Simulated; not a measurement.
# GeAsH2+ (singlet): correlated methods under varied settings, part 2 of 2

Gaussian basis; the settings change from run to run. Earlier steps stand in the parts before.

**7. NEVPT2(6,7)/6-31G**

The input, in.yaml:

```yaml
crystal:
  periodic: [false, false, false]
  atoms:
    - {symbol: Ge, position_ang: [0.000000, -0.051545, 1.252285]}
    - {symbol: As, position_ang: [0.000000, 0.049023, -1.213340]}
    - {symbol: H, position_ang: [0.000000, 1.545262, 1.304675]}
    - {symbol: H, position_ang: [0.000000, -1.474451, -1.364821]}
basis:
  gaussian: {orbitals: 6-31G}
total_charge: 1
correlation: {method: sc_nevpt2, electrons: outside_noble_gas, active_space: {window: {electrons: 6, orbitals: 7}}}
accuracy: high
scf: {lower_state_search: off}
output: {forces: true}
```

On the command line:

```
$ dft run in.yaml --threads 1 --pin off --events-out ev --progress --plain --max-ram 2393MiB
```

Log, cut to the lines that bear on the results:

```text
Functional definition: HF
  name "HF"
  cite "Fock, Z. Phys. 61, 126 (1930) doi:10.1007/BF01340294"
  parent pbe
[...]
1008 factors; integrals over basis functions are off by at most 1.3e-8 eV
[...]
mean field -117271.02719354 eV, -4309.6307602056 hartree, gradient 2.5e-8 eV, S^2 0.000000; 0 other end points of the search recorded, 0 dependent functions left out
reference -117271.02719354 eV, -4309.6307602056 hartree; 33, 33 occupied and 29, 29 virtual orbitals, 1008 factors
state -117273.74365602 eV, -4309.7305883604 hartree
state -117273.74365602 eV, -4309.7305883604 hartree; corrected -117275.12167405 eV, -4309.7812295888 hartree
[...]
Total energy: -117275.12167405 eV, -4309.7812295888 hartree
Atom 0 at     0.000000    -0.051545     1.252285 Å, force    -0.000000     1.179442     0.065704 eV/Å
Atom 1 at     0.000000     0.049023    -1.213340 Å, force     0.000000    -0.412223    -0.458055 eV/Å
Atom 2 at     0.000000     1.545262     1.304675 Å, force     0.000000    -0.321971     0.917016 eV/Å
Atom 3 at     0.000000    -1.474451    -1.364821 Å, force     0.000000    -0.445247    -0.524664 eV/Å
Dipole moment:     0.000000    -0.161509     0.383676 e Å
Checks for a lower state left out: stability, starts, cluster_reference, orbital_swaps, neighbouring_geometries, increment
```

It took 12 s on 1 thread of Arm Neoverse V1, shared host.

From the report: 600 determinants; active occupations 1.96, 1.95, 1.00, 0.99, 0.04, 0.03, 0.02.

**8. CCSD on RHF/cc-pVDZ**

The input, in.yaml:

```yaml
crystal:
  periodic: [false, false, false]
  atoms:
    - {symbol: Ge, position_ang: [0.000000, -0.051545, 1.252285]}
    - {symbol: As, position_ang: [0.000000, 0.049023, -1.213340]}
    - {symbol: H, position_ang: [0.000000, 1.545262, 1.304675]}
    - {symbol: H, position_ang: [0.000000, -1.474451, -1.364821]}
basis:
  gaussian: {orbitals: cc-pVDZ}
total_charge: 1
magnetization: {spin_polarized: false}
correlation: {method: ccsd, electrons: outside_noble_gas, diis_vectors: 4}
output: {forces: true}
```

The command is unchanged.

Log, cut to the lines that bear on the results:

```text
Functional definition: HF
  name "HF"
  cite "Fock, Z. Phys. 61, 126 (1930) doi:10.1007/BF01340294"
  parent pbe
[...]
745 factors; integrals over basis functions are off by at most 1.3e-3 eV
[...]
mean field -117289.50039932 eV, -4310.3096379962 hartree, gradient 1.7e-6 eV, S^2 0.000000; 8 other end points of the search recorded, 0 dependent functions left out; unrestricted orbitals would lower it
determinant -117289.50039932 eV, -4310.3096379962 hartree, with singles and doubles -117294.78184688 eV, -4310.5037276140 hartree
determinant -117288.39886223 eV, -4310.2691572548 hartree, with singles and doubles -117294.45089795 eV, -4310.4915654653 hartree
determinant -117289.50039932 eV, -4310.3096379962 hartree, with singles and doubles -117294.78500576 eV, -4310.5038437007 hartree
determinant -117288.39886223 eV, -4310.2691572548 hartree, with singles and doubles -117294.46564081 eV, -4310.4921072554 hartree
28 core orbitals not correlated: weight in the atoms' cores, before any rotation towards them, 1.000 or more for the frozen orbitals, at most 0.000 for the correlated occupied ones
reference -117289.50039932 eV, -4310.3096379962 hartree; 5, 5 occupied and 31, 31 virtual orbitals, 745 factors
second order -4.10386401 eV of doubles, -0.00000000 eV of singles
cycle   1  -5.28460915 eV  change   -2.7e-6 eV  update   2.2e-6
[...]
cycle   5  -5.28460940 eV  change    1.6e-7 eV  update   1.8e-7
[...]
Total energy: -117294.78500872 eV, -4310.5038438096 hartree
Atom 0 at     0.000000    -0.051545     1.252285 Å, force    -0.000000     0.067812     2.522477 eV/Å
Atom 1 at     0.000000     0.049023    -1.213340 Å, force    -0.000000     0.078441    -2.347184 eV/Å
Atom 2 at     0.000000     1.545262     1.304675 Å, force     0.000000    -0.155454    -0.079148 eV/Å
Atom 3 at     0.000000    -1.474451    -1.364821 Å, force     0.000000     0.009201    -0.096145 eV/Å
Dipole moment:     0.000000    -0.091968    -0.279337 e Å
```

Run time: 10 s. Hardware: 1 thread of Arm Neoverse V1, shared host.

From the report: correlation -5.2846 eV; T1 0.014; largest double amplitude 0.10.

**9. BCCD on UHF/STO-3G**

in.yaml, as its differences from that of step 8:

```diff
@@ -8,6 +8,5 @@
 basis:
-  gaussian: {orbitals: cc-pVDZ}
+  gaussian: {orbitals: STO-3G}
 total_charge: 1
-magnetization: {spin_polarized: false}
-correlation: {method: ccsd, electrons: outside_noble_gas, diis_vectors: 4}
-output: {forces: true}
+magnetization: {spin_polarized: true, initial_magnetization: 0}
+correlation: {method: bccd, electrons: outside_noble_gas, diis_vectors: 1}
```

Launched as before.

Log, cut to the lines that bear on the results:

```text
Functional definition: HF
  name "HF"
  cite "Fock, Z. Phys. 61, 126 (1930) doi:10.1007/BF01340294"
  parent pbe
[...]
377 factors; integrals over basis functions are off by at most 5.7e-5 eV
[...]
mean field -115973.33986914 eV, -4261.9416306379 hartree, gradient 6.9e-7 eV, S^2 1.042733; 15 other end points of the search recorded, 0 dependent functions left out
determinant -115973.33986914 eV, -4261.9416306379 hartree, with singles and doubles -115975.46091840 eV, -4262.0195777604 hartree
determinant -115972.43197597 eV, -4261.9082661792 hartree, with singles and doubles -115974.39636800 eV, -4261.9804562548 hartree
determinant -115972.23389554 eV, -4261.9009868577 hartree, with singles and doubles -115974.53612956 eV, -4261.9855923972 hartree
determinant -115970.65379850 eV, -4261.8429193623 hartree, with singles and doubles -115974.51949978 eV, -4261.9849812641 hartree
determinant -115970.50374396 eV, -4261.8374049599 hartree, with singles and doubles -115972.85687387 eV, -4261.9238808890 hartree
28 core orbitals not correlated, not the lowest: weight in the atoms' cores, before any rotation towards them, 0.640 or more for the frozen orbitals, at most 0.503 for the correlated occupied ones
reference -115973.33986914 eV, -4261.9416306379 hartree; 5, 5 occupied and 5, 5 virtual orbitals, 377 factors
second order -1.26810164 eV of doubles, -0.00000000 eV of singles
cycle   1  -2.12168875 eV  change   -6.4e-4 eV  update   1.6e-2
[...]
cycle  48  -2.19472832 eV  change   -7.8e-6 eV  update   2.4e-6
WARN: the results are in doubt because among natural orbitals full CI differs from the method by +0.537 eV
Total energy: -115975.53459746 eV, -4262.0222854160 hartree
In doubt: among natural orbitals full CI differs from the method by +0.537 eV
```

Wall time 11 s (1 thread of Arm Neoverse V1, shared host).

From the report: ⟨S²⟩ of the determinant 1.043 (pure singlet: 0.00); correlation -2.1947 eV; largest double amplitude 0.35. The determinant of BCCD (⟨S²⟩ 1.04) is far from a pure spin state, so its energy mixes those of several spin states; that is harmless only where they are near-degenerate. Mind the lines of doubt at the end of the log.

**10. CCSD(T)/cc-pVDZ**

in.yaml, as its differences from that of step 9:

```diff
@@ -8,5 +8,6 @@
 basis:
-  gaussian: {orbitals: STO-3G}
+  gaussian: {orbitals: cc-pVDZ}
 total_charge: 1
 magnetization: {spin_polarized: true, initial_magnetization: 0}
-correlation: {method: bccd, electrons: outside_noble_gas, diis_vectors: 1}
+hamiltonian: {xc: {name: r2SCAN}}
+correlation: {method: ccsd_t, electrons: valence}
```

The command is unchanged.

Log, cut to the lines that bear on the results:

```text
Functional definition: r2SCAN
  name "r2SCAN"
  cite "Furness, Kaplan, Ning, Perdew & Sun, J. Phys. Chem. Lett. 11, 8208 (2020) doi:10.1021/acs.jpclett.0c02405"
  cite "Furness, Kaplan, Ning, Perdew & Sun, J. Phys. Chem. Lett. 11, 9248 (2020) doi:10.1021/acs.jpclett.0c03077"
  parent r2scan
[...]
745 factors; integrals over basis functions are off by at most 1.3e-3 eV
[...]
mean field -117379.78049746 eV, -4313.6273704087 hartree, gradient 1.2e-6 eV, S^2 1.016798; 14 other end points of the search recorded, 0 dependent functions left out
18 core orbitals not correlated: weight in the atoms' cores, before any rotation towards them, 1.000 or more for the frozen orbitals, at most 0.000 for the correlated occupied ones
reference -117289.69561369 eV, -4310.3168119921 hartree; 15, 15 occupied and 31, 31 virtual orbitals, 745 factors
second order -5.38808301 eV of doubles, -0.62962697 eV of singles
cycle   1  -6.27579319 eV  change   -2.7e-1 eV  update   7.6e-2
[...]
cycle  14  -6.61201588 eV  change    1.0e-5 eV  update   2.4e-5
perturbative correction -0.27388790 eV, -0.0100651947 hartree
WARN: the results are in doubt because among natural orbitals full CI differs from the method by +0.505 eV
Total energy: -117296.58151747 eV, -4310.5698642884 hartree
In doubt: among natural orbitals full CI differs from the method by +0.505 eV
```

Run time: 93 s. Hardware: 1 thread of Arm Neoverse V1, shared host.

From the report: ⟨S²⟩ of the determinant 1.017 (pure singlet: 0.00); correlation -6.8859 eV; T1 0.018; largest double amplitude 0.11. The determinant of CCSD(T) (⟨S²⟩ 1.02) is far from a pure spin state, so its energy mixes those of several spin states; high orders of coupled cluster remove much of that, low ones don't. The orbitals are Kohn-Sham ones, so correlation energy and T1 don't compare with those on Hartree-Fock orbitals. Mind the lines of doubt at the end of the log.

**11. The runs in one table**

 † marks a result that the program doubts.

| level | correlated | functions | energy (eV) | time |
| --- | --- | --- | --- | --- |
| NEVPT2(2,3)/cc-pVDZ (excited root 1 of an average, relativity set) | outside noble gas | 64 | -118287.5969 | 7.5 s |
| NEVPT2(18,10)/STO-3G † | valence | 38 | -115974.2075 | 12 s |
| BCCD(T) on RHF/cc-pVDZ | outside noble gas | 64 | -117294.9276 | 12 s |
| CASSCF(2,7)/cc-pVDZ † |  | 64 | -117290.1445 | 13 s |
| CCSDT(Q) on RHF/cc-pVDZ † | outside noble gas | 64 | -117295.0730 | 21 s |
| NEVPT2(6,7)/6-31G | outside noble gas | 62 | -117275.1217 | 12 s |
| CCSD on RHF/cc-pVDZ | outside noble gas | 64 | -117294.7850 | 10 s |
| BCCD on UHF/STO-3G † | outside noble gas | 38 | -115975.5346 | 11 s |
| CCSD(T)/cc-pVDZ (on r2SCAN orbitals) † | valence | 64 | -117296.5815 | 93 s |

**12. What came out**

What follows sums up all 2 parts.

```
quantity                                                                      value
    runs                                                                          9
quickest  NEVPT2(2,3)/cc-pVDZ (excited root 1 of an average, relativity set), 7.5 s
 slowest                               CCSD(T)/cc-pVDZ (on r2SCAN orbitals) †, 93 s
```

Total energies in different bases, with other cores or another treatment of relativity can't be set against each other. «valence» and «outside noble gas» are the program's key words; the logs give how many orbitals each freezes, and for Ga to Kr the 3d shell needn't follow the word's plain sense. CCSD(T)/cc-pVDZ (on r2SCAN orbitals) † took 12 times as long as NEVPT2(2,3)/cc-pVDZ (excited root 1 of an average, relativity set); the jobs differ in more than the method.
